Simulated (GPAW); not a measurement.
ScF3:

```
Sc F
1.0
     4.01245    0.00000    0.00000
     0.00000    4.01245    0.00000
     0.00000    0.00000    4.01245
Sc F
1 3
Direct
  0.00000 0.00000 0.00000
  0.00000 0.00000 0.50000
  0.00000 0.50000 0.00000
  0.50000 0.00000 0.00000
```

Base run:

- Program: GPAW 26.7.0
- Functional: BEEF-vdW
- Potentials or basis: GPAW PAW data sets (gpaw-data 1.2.1)
- Cutoff: 800 eV
- Basis: pw
- k mesh: 6 × 6 × 6
- Occupations: fermi-dirac, width 0.05 eV
- Spin: no spin polarisation

Its results: band gap on the k mesh 6.38 eV, indirect (least direct gap 6.91 eV).

The run is repeated on the same cell with these changes: functional from BEEF-vdW to PBE; cutoff from 800 eV to 550 eV; occupations from fermi-dirac, width 0.05 eV to fermi-dirac, width 0.001 eV. What comes out?

Band gap on the k mesh 6.33 eV, indirect (least direct gap 6.85 eV).

Timing: of two timed runs behind this (inputs of 4 atoms), the shorter took 2.9 min of wall time and the longer 10 min, on one thread of Arm Neoverse V2 or Intel Xeon at 2.7 GHz. For example: BEEF-vdW band structure, 2.9 min. The hosts were shared, so the times are rough.
